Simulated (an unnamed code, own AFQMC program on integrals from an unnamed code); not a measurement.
# TaO2 (quartet): AFQMC on the coupled-cluster ladder at distance Ta1–O2 = 1.409 Å, def2-SVP

Aim: compute TaO2 (quartet) with auxiliary-field quantum Monte Carlo on the same integrals as coupled cluster, and set the energies side by side.

Computed with the unnamed code, Gaussian basis, and an in-house AFQMC program on its integrals; all values are calculated. Level: def2-SVP, frozen cores.

The runs, in order: CCSD(T) on UHF; PBE (unrestricted); r2SCAN (unrestricted); CCSDT(Q) on UHF; PBE0 (unrestricted); B3LYP (unrestricted); wB97M-V (unrestricted); B2PLYP (unrestricted); Phaseless AFQMC, CISD trial on UHF.

11 further runs of the same task are left out: 3 that didn't finish, 8 set aside as unsound or not needed.

## Step 1: The geometry

The geometry derives from a PBE0/def2-TZVP stationary point (not a proven minimum). One bond is set to the value named and the two fragments are kept rigid. No spin-orbit coupling is included. Elements past krypton take def2 core potentials.

3 atoms, charge 0, spin multiplicity 4.

Atoms are counted from 1 here; the program's logs count them from 0.

Bond lengths: Ta1–O2 1.409 Å, Ta1–O3 1.795 Å. Angles: O2–Ta1–O3 180.0°.

## Step 2: CCSD(T) on UHF

in.yaml reads:

```yaml
crystal:
  periodic: [false, false, false]
  atoms:
    - {symbol: Ta, position_ang: [0.000000, 0.000000, -0.128600]}
    - {symbol: O, position_ang: [0.000000, 0.000000, -1.537600]}
    - {symbol: O, position_ang: [0.000000, 0.000000, 1.666200]}
basis:
  gaussian: {orbitals: def2-SVP}
magnetization: {spin_polarized: true, initial_magnetization: 3}
correlation: {method: ccsd_t, electrons: outside_noble_gas, hamiltonian_folder: ham}
```

The run is started by

```
> dft run in.yaml --threads 1 --pin off --events-out ev --progress --plain --max-ram 16896MiB --backend cuda --devices 0, --max-vram 18GiB
```

The log of the run:

```text
Functional definition: HF
  name "HF"
  cite "Fock, Z. Phys. 61, 126 (1930) doi:10.1007/BF01340294"
  parent pbe
  exchange = exact_x
  correlation = 0
569 factors; integrals over basis functions are off by at most 9.8e-4 eV
mean field evaluation 1: about -5592.0523 eV, gradient 3.4e1 eV
mean field evaluation 2: about -5592.1741 eV, gradient 3.4e1 eV
mean field evaluation 4: about -5597.4421 eV, gradient 3.9e0 eV
mean field evaluation 8: about -5597.8484 eV, gradient 7.3e-1 eV
mean field evaluation 16: about -5597.8788 eV, gradient 2.1e-4 eV
mean field evaluation 32: about -5597.0766 eV, gradient 8.4e-1 eV
mean field evaluation 64: about -5589.8316 eV, gradient 2.1e1 eV
mean field evaluation 96: about -5597.7715 eV, gradient 2.4e0 eV
mean field evaluation 128: about -5597.0255 eV, gradient 5.3e-2 eV
mean field evaluation 160: about -5597.6218 eV, gradient 5.8e0 eV
mean field evaluation 192: about -5595.6649 eV, gradient 6.6e0 eV
mean field evaluation 224: about -5597.0256 eV, gradient 3.1e-3 eV
mean field evaluation 256: about -5595.4881 eV, gradient 1.7e0 eV
mean field evaluation 288: about -5593.2049 eV, gradient 6.5e-2 eV
mean field evaluation 320: about -5592.3432 eV, gradient 4.2e0 eV
mean field evaluation 352: about -5592.1730 eV, gradient 3.4e1 eV
mean field evaluation 384: about -5596.3663 eV, gradient 3.9e-3 eV
mean field evaluation 416: about -5596.3722 eV, gradient 3.5e-2 eV
mean field evaluation 448: about -5594.8009 eV, gradient 2.7e1 eV
mean field evaluation 480: about -5597.0256 eV, gradient 2.9e-3 eV
mean field evaluation 512: about -5595.3504 eV, gradient 2.0e0 eV
mean field evaluation 544: about -5593.2043 eV, gradient 5.0e-2 eV
mean field evaluation 576: about -5593.2042 eV, gradient 7.6e-2 eV
mean field evaluation 608: about -5593.2011 eV, gradient 5.5e-2 eV
mean field evaluation 640: about -5593.6484 eV, gradient 1.6e0 eV
mean field evaluation 672: about -5593.9098 eV, gradient 4.9e-2 eV
mean field evaluation 704: about -5591.9458 eV, gradient 3.9e-2 eV
mean field evaluation 736: about -5592.5894 eV, gradient 3.1e-1 eV
mean field evaluation 768: about -5592.5792 eV, gradient 2.6e-1 eV
mean field evaluation 800: about -5592.5818 eV, gradient 2.1e-2 eV
mean field evaluation 832: about -5596.3598 eV, gradient 6.0e-1 eV
mean field evaluation 864: about -5597.8788 eV, gradient 5.7e-4 eV
mean field evaluation 896: about -5593.1992 eV, gradient 1.5e-1 eV
mean field evaluation 928: about -5593.9437 eV, gradient 1.8e-2 eV
mean field evaluation 960: about -5590.8055 eV, gradient 2.0e1 eV
mean field evaluation 992: about -5596.3661 eV, gradient 7.6e-2 eV
mean field evaluation 1024: about -5596.3670 eV, gradient 2.0e-1 eV
mean field evaluation 1056: about -5594.5705 eV, gradient 1.6e1 eV
mean field evaluation 1088: about -5595.5440 eV, gradient 2.7e-1 eV
mean field evaluation 1120: about -5593.6817 eV, gradient 2.2e0 eV
mean field -5597.87883491 eV, -205.7182528043 hartree, gradient 6.7e-6 eV, S^2 3.764039; 20 other end points of the search recorded, 0 dependent functions left out
determinant -5597.87883491 eV, -205.7182528043 hartree, with singles and doubles -5609.75498832 eV, -206.1546933923 hartree
determinant -5597.02559722 eV, -205.6868968978 hartree, with singles and doubles -5608.98782324 eV, -206.1265005956 hartree
determinant -5596.37243202 eV, -205.6628935193 hartree, with singles and doubles -5607.95210912 eV, -206.0884388035 hartree
determinant -5596.36633345 eV, -205.6626694009 hartree, with singles and doubles -5607.94617199 eV, -206.0882206183 hartree
determinant -5595.53977658 eV, -205.6322939962 hartree, with singles and doubles -5607.20246021 eV, -206.0608897143 hartree
6 core orbitals not correlated: weight in the atoms' cores, before any rotation towards them, 0.893 or more for the frozen orbitals, at most 0.066 for the correlated occupied ones
reference -5597.87883491 eV, -205.7182528043 hartree; 10, 7 occupied and 44, 47 virtual orbitals, 569 factors
second order -11.76306357 eV of doubles, -0.00000000 eV of singles
cycle   1  -11.87978606 eV  change   -3.6e-3 eV  update   2.1e-3
cycle   2  -11.88079193 eV  change   -1.0e-3 eV  update   1.5e-3
cycle   3  -11.88115344 eV  change   -3.6e-4 eV  update   6.9e-4
cycle   4  -11.88254426 eV  change   -1.4e-3 eV  update   2.6e-4
cycle   5  -11.88279871 eV  change   -2.5e-4 eV  update   8.6e-5
cycle   6  -11.88284354 eV  change   -4.5e-5 eV  update   2.0e-5
cycle   7  -11.88288021 eV  change   -3.7e-5 eV  update   9.1e-6
cycle   8  -11.88286870 eV  change    1.2e-5 eV  update   3.6e-6
perturbative correction -0.40834585 eV, -0.0150064333 hartree
Total energy: -5610.17004946 eV, -206.1699466077 hartree
```

Run time: 7.5 s. Hardware: 1 × NVIDIA H100 80GB HBM3 with 1 thread of AMD EPYC 7R13 (Zen 3), shared host; peak host memory 0.84 GiB.

From the report: ⟨S²⟩ of the determinant 3.764 (pure quartet: 3.75); correlation -12.2912 eV; T1 0.029; largest double amplitude 0.04.

This run also writes the integrals to the folder ham.

## Step 3: PBE (unrestricted)

in.yaml: that of step 2 with these lines changed.

```diff
@@ -9,2 +9,3 @@
 magnetization: {spin_polarized: true, initial_magnetization: 3}
-correlation: {method: ccsd_t, electrons: outside_noble_gas, hamiltonian_folder: ham}
+hamiltonian: {xc: {name: PBE}}
+output: {orbitals: {seedname: orbitals}}
```

The run is started by

```
> dft run in.yaml --threads 1 --pin off --events-out ev --progress --plain --max-ram 5632MiB --backend cpu
```

The log of the run:

```text
Functional definition: PBE
  name "PBE"
  cite "Perdew, Burke & Ernzerhof, Phys. Rev. Lett. 77, 3865 (1996) doi:10.1103/PhysRevLett.77.3865"
  parent pbe
  parameter kappa = 0.804
  parameter beta = 0.06672455060314922
  exchange = pbe_x(kappa = kappa, mu = beta*pi^2/3)
  correlation = pbe_c(beta = beta)
590 factors; their error is unknown
mean field evaluation 1: about -5621.9009 eV, gradient 5.0e1 eV
mean field evaluation 2: about -5485.9170 eV, gradient 1.6e2 eV
mean field evaluation 4: about -5628.6006 eV, gradient 2.4e1 eV
mean field evaluation 8: about -5630.6947 eV, gradient 1.1e-1 eV
mean field evaluation 16: about -5630.6611 eV, gradient 2.2e-5 eV
mean field evaluation 32: about -5628.6354 eV, gradient 1.2e-5 eV
mean field evaluation 64: about -5629.6749 eV, gradient 2.4e0 eV
mean field -5630.66106594 eV, -206.9229775741 hartree, gradient 2.2e-5 eV, S^2 3.752594; 7 other end points of the search recorded, 0 dependent functions left out
reference -5630.66110790 eV, -206.9229791160 hartree; 16, 13 occupied and 44, 47 virtual orbitals, 590 factors
Total energy: -5630.66110790 eV, -206.9229791160 hartree
```

Run time: 12 s. Hardware: 1 thread of AMD EPYC 7R13 (Zen 3), shared host; peak memory 0.7 GiB.

From the report: ⟨S²⟩ of the determinant 3.753 (pure quartet: 3.75).

## Step 4: r2SCAN (unrestricted)

in.yaml: that of step 3 with these lines changed.

```diff
@@ -9,3 +9,2 @@
 magnetization: {spin_polarized: true, initial_magnetization: 3}
-hamiltonian: {xc: {name: PBE}}
-output: {orbitals: {seedname: orbitals}}
+hamiltonian: {xc: {name: r2SCAN}}
```

The command is unchanged.

The log of the run:

```text
Functional definition: r2SCAN
  name "r2SCAN"
  cite "Furness, Kaplan, Ning, Perdew & Sun, J. Phys. Chem. Lett. 11, 8208 (2020) doi:10.1021/acs.jpclett.0c02405"
  cite "Furness, Kaplan, Ning, Perdew & Sun, J. Phys. Chem. Lett. 11, 9248 (2020) doi:10.1021/acs.jpclett.0c03077"
  parent r2scan
  parameter k0 = 0.174
  parameter k1 = 0.065
  parameter a1 = 4.9479
  exchange = r2scan_x(k0 = k0, k1 = k1, a1 = a1)
  correlation = r2scan_c
590 factors; their error is unknown
mean field evaluation 1: about -5625.2672 eV, gradient 4.6e1 eV
mean field evaluation 2: about -5515.3246 eV, gradient 1.4e2 eV
mean field evaluation 4: about -5631.5149 eV, gradient 1.8e1 eV
mean field evaluation 8: about -5632.7190 eV, gradient 1.3e-1 eV
mean field evaluation 16: about -5632.7191 eV, gradient 2.8e-5 eV
mean field evaluation 32: about -5632.7190 eV, gradient 2.2e-4 eV
mean field -5632.71905161 eV, -206.9986071527 hartree, gradient 2.8e-5 eV, S^2 3.755180; 4 other end points of the search recorded, 0 dependent functions left out
reference -5632.71907627 eV, -206.9986080587 hartree; 16, 13 occupied and 44, 47 virtual orbitals, 590 factors
Total energy: -5632.71907627 eV, -206.9986080587 hartree
```

It took 11 s on 1 thread of AMD EPYC 7R13 (Zen 3), shared host; peak memory 0.7 GiB.

From the report: ⟨S²⟩ of the determinant 3.755 (pure quartet: 3.75).

## Step 5: CCSDT(Q) on UHF

in.yaml: that of step 4 with these lines changed.

```diff
@@ -9,2 +9,2 @@
 magnetization: {spin_polarized: true, initial_magnetization: 3}
-hamiltonian: {xc: {name: r2SCAN}}
+correlation: {method: ccsdt_q, electrons: outside_noble_gas}
```

The run is started by

```
> dft run in.yaml --threads 1 --pin off --events-out ev --progress --plain --max-ram 16896MiB --backend cuda --devices 0, --max-vram 18GiB
```

The log of the run:

```text
Functional definition: HF
  name "HF"
  cite "Fock, Z. Phys. 61, 126 (1930) doi:10.1007/BF01340294"
  parent pbe
  exchange = exact_x
  correlation = 0
1048 factors; integrals over basis functions are off by at most 1.4e-7 eV
mean field evaluation 1: about -5592.0523 eV, gradient 3.4e1 eV
mean field evaluation 2: about -5592.1743 eV, gradient 3.4e1 eV
mean field evaluation 4: about -5597.4424 eV, gradient 3.9e0 eV
mean field evaluation 8: about -5597.8487 eV, gradient 7.3e-1 eV
mean field evaluation 16: about -5597.8791 eV, gradient 2.1e-4 eV
mean field evaluation 32: about -5597.0768 eV, gradient 8.4e-1 eV
mean field evaluation 64: about -5589.8317 eV, gradient 2.1e1 eV
mean field evaluation 96: about -5597.7726 eV, gradient 2.3e0 eV
mean field evaluation 128: about -5597.0258 eV, gradient 1.3e-3 eV
mean field evaluation 160: about -5597.8736 eV, gradient 4.7e-1 eV
mean field evaluation 192: about -5596.3339 eV, gradient 1.6e0 eV
mean field evaluation 224: about -5597.0258 eV, gradient 4.6e-4 eV
mean field evaluation 256: about -5595.5457 eV, gradient 5.3e-1 eV
mean field evaluation 288: about -5593.2054 eV, gradient 4.0e-2 eV
mean field evaluation 320: about -5593.8854 eV, gradient 2.1e0 eV
mean field evaluation 352: about -5591.8137 eV, gradient 3.0e1 eV
mean field evaluation 384: about -5596.3665 eV, gradient 1.3e-3 eV
mean field evaluation 416: about -5596.3725 eV, gradient 2.3e-2 eV
mean field evaluation 448: about -5597.7031 eV, gradient 3.0e0 eV
mean field evaluation 480: about -5597.0258 eV, gradient 2.2e-3 eV
mean field evaluation 512: about -5595.4826 eV, gradient 8.7e-1 eV
mean field evaluation 544: about -5593.2052 eV, gradient 2.9e-2 eV
mean field evaluation 576: about -5593.2047 eV, gradient 7.4e-2 eV
mean field evaluation 608: about -5593.2015 eV, gradient 3.1e-2 eV
mean field evaluation 640: about -5593.7127 eV, gradient 9.4e-1 eV
mean field evaluation 672: about -5593.9101 eV, gradient 2.1e-2 eV
mean field evaluation 704: about -5591.9461 eV, gradient 4.5e-3 eV
mean field evaluation 736: about -5592.5837 eV, gradient 1.4e-1 eV
mean field evaluation 768: about -5592.5813 eV, gradient 7.7e-2 eV
mean field evaluation 800: about -5592.5821 eV, gradient 1.3e-2 eV
mean field evaluation 832: about -5596.3663 eV, gradient 3.0e-1 eV
mean field evaluation 864: about -5596.3726 eV, gradient 1.0e-2 eV
mean field evaluation 896: about -5593.5369 eV, gradient 3.4e-1 eV
mean field evaluation 928: about -5593.2025 eV, gradient 9.2e-3 eV
mean field evaluation 960: about -5592.5881 eV, gradient 1.8e-1 eV
mean field evaluation 992: about -5597.8760 eV, gradient 4.5e-1 eV
mean field evaluation 1024: about -5596.3605 eV, gradient 7.1e-1 eV
mean field evaluation 1056: about -5597.7082 eV, gradient 2.6e0 eV
mean field -5597.87905305 eV, -205.7182608207 hartree, gradient 6.7e-6 eV, S^2 3.764039; 20 other end points of the search recorded, 0 dependent functions left out
determinant -5597.87905305 eV, -205.7182608207 hartree, with singles and doubles -5609.75524241 eV, -206.1547027301 hartree
determinant -5597.02582192 eV, -205.6869051553 hartree, with singles and doubles -5608.98807879 eV, -206.1265099869 hartree
determinant -5596.37264716 eV, -205.6629014253 hartree, with singles and doubles -5607.95236037 eV, -206.0884480371 hartree
determinant -5596.36654878 eV, -205.6626773143 hartree, with singles and doubles -5607.94642336 eV, -206.0882298559 hartree
determinant -5595.53999901 eV, -205.6323021703 hartree, with singles and doubles -5607.20271188 eV, -206.0608989633 hartree
6 core orbitals not correlated: weight in the atoms' cores, before any rotation towards them, 0.893 or more for the frozen orbitals, at most 0.066 for the correlated occupied ones
reference -5597.87905305 eV, -205.7182608207 hartree; 10, 7 occupied and 44, 47 virtual orbitals, 1048 factors
second order -11.76312617 eV of doubles, -0.00000000 eV of singles
cycle   1  -11.27005659 eV  change    4.9e-1 eV  update   1.4e-1
cycle   2  -11.90167927 eV  change   -6.3e-1 eV  update   8.9e-2
cycle   3  -12.26108808 eV  change   -3.6e-1 eV  update   3.5e-2
cycle   4  -12.30885763 eV  change   -4.8e-2 eV  update   1.8e-2
cycle   5  -12.28594471 eV  change    2.3e-2 eV  update   1.1e-2
cycle   6  -12.29066407 eV  change   -4.7e-3 eV  update   5.6e-3
cycle   7  -12.30526062 eV  change   -1.5e-2 eV  update   2.7e-3
cycle   8  -12.30695871 eV  change   -1.7e-3 eV  update   1.3e-3
cycle   9  -12.30559276 eV  change    1.4e-3 eV  update   6.5e-4
cycle  10  -12.30663654 eV  change   -1.0e-3 eV  update   3.9e-4
cycle  11  -12.30578661 eV  change    8.5e-4 eV  update   2.4e-4
cycle  12  -12.30572749 eV  change    5.9e-5 eV  update   1.3e-4
cycle  13  -12.30594536 eV  change   -2.2e-4 eV  update   8.1e-5
cycle  14  -12.30595479 eV  change   -9.4e-6 eV  update   3.4e-5
cycle  15  -12.30594060 eV  change    1.4e-5 eV  update   1.9e-5
cycle  16  -12.30596063 eV  change   -2.0e-5 eV  update   1.0e-5
cycle  17  -12.30596059 eV  change    3.8e-8 eV  update   5.8e-6
cycle  18  -12.30596327 eV  change   -2.7e-6 eV  update   3.6e-6
cycle  19  -12.30596935 eV  change   -6.1e-6 eV  update   2.0e-6
cycle  20  -12.30597127 eV  change   -1.9e-6 eV  update   9.6e-7
perturbative correction -0.04176311 eV, -0.0015347659 hartree
Total energy: -5610.22678743 eV, -206.1720316896 hartree
```

Run time: 15 s. Hardware: 1 × NVIDIA H100 80GB HBM3 with 1 thread of AMD EPYC 7R13 (Zen 3), shared host; peak host memory 0.95 GiB.

From the report: ⟨S²⟩ of the determinant 3.764 (pure quartet: 3.75); correlation -12.3477 eV; T1 0.030; largest double amplitude 0.04.

(Continued in part 2 of 2.)
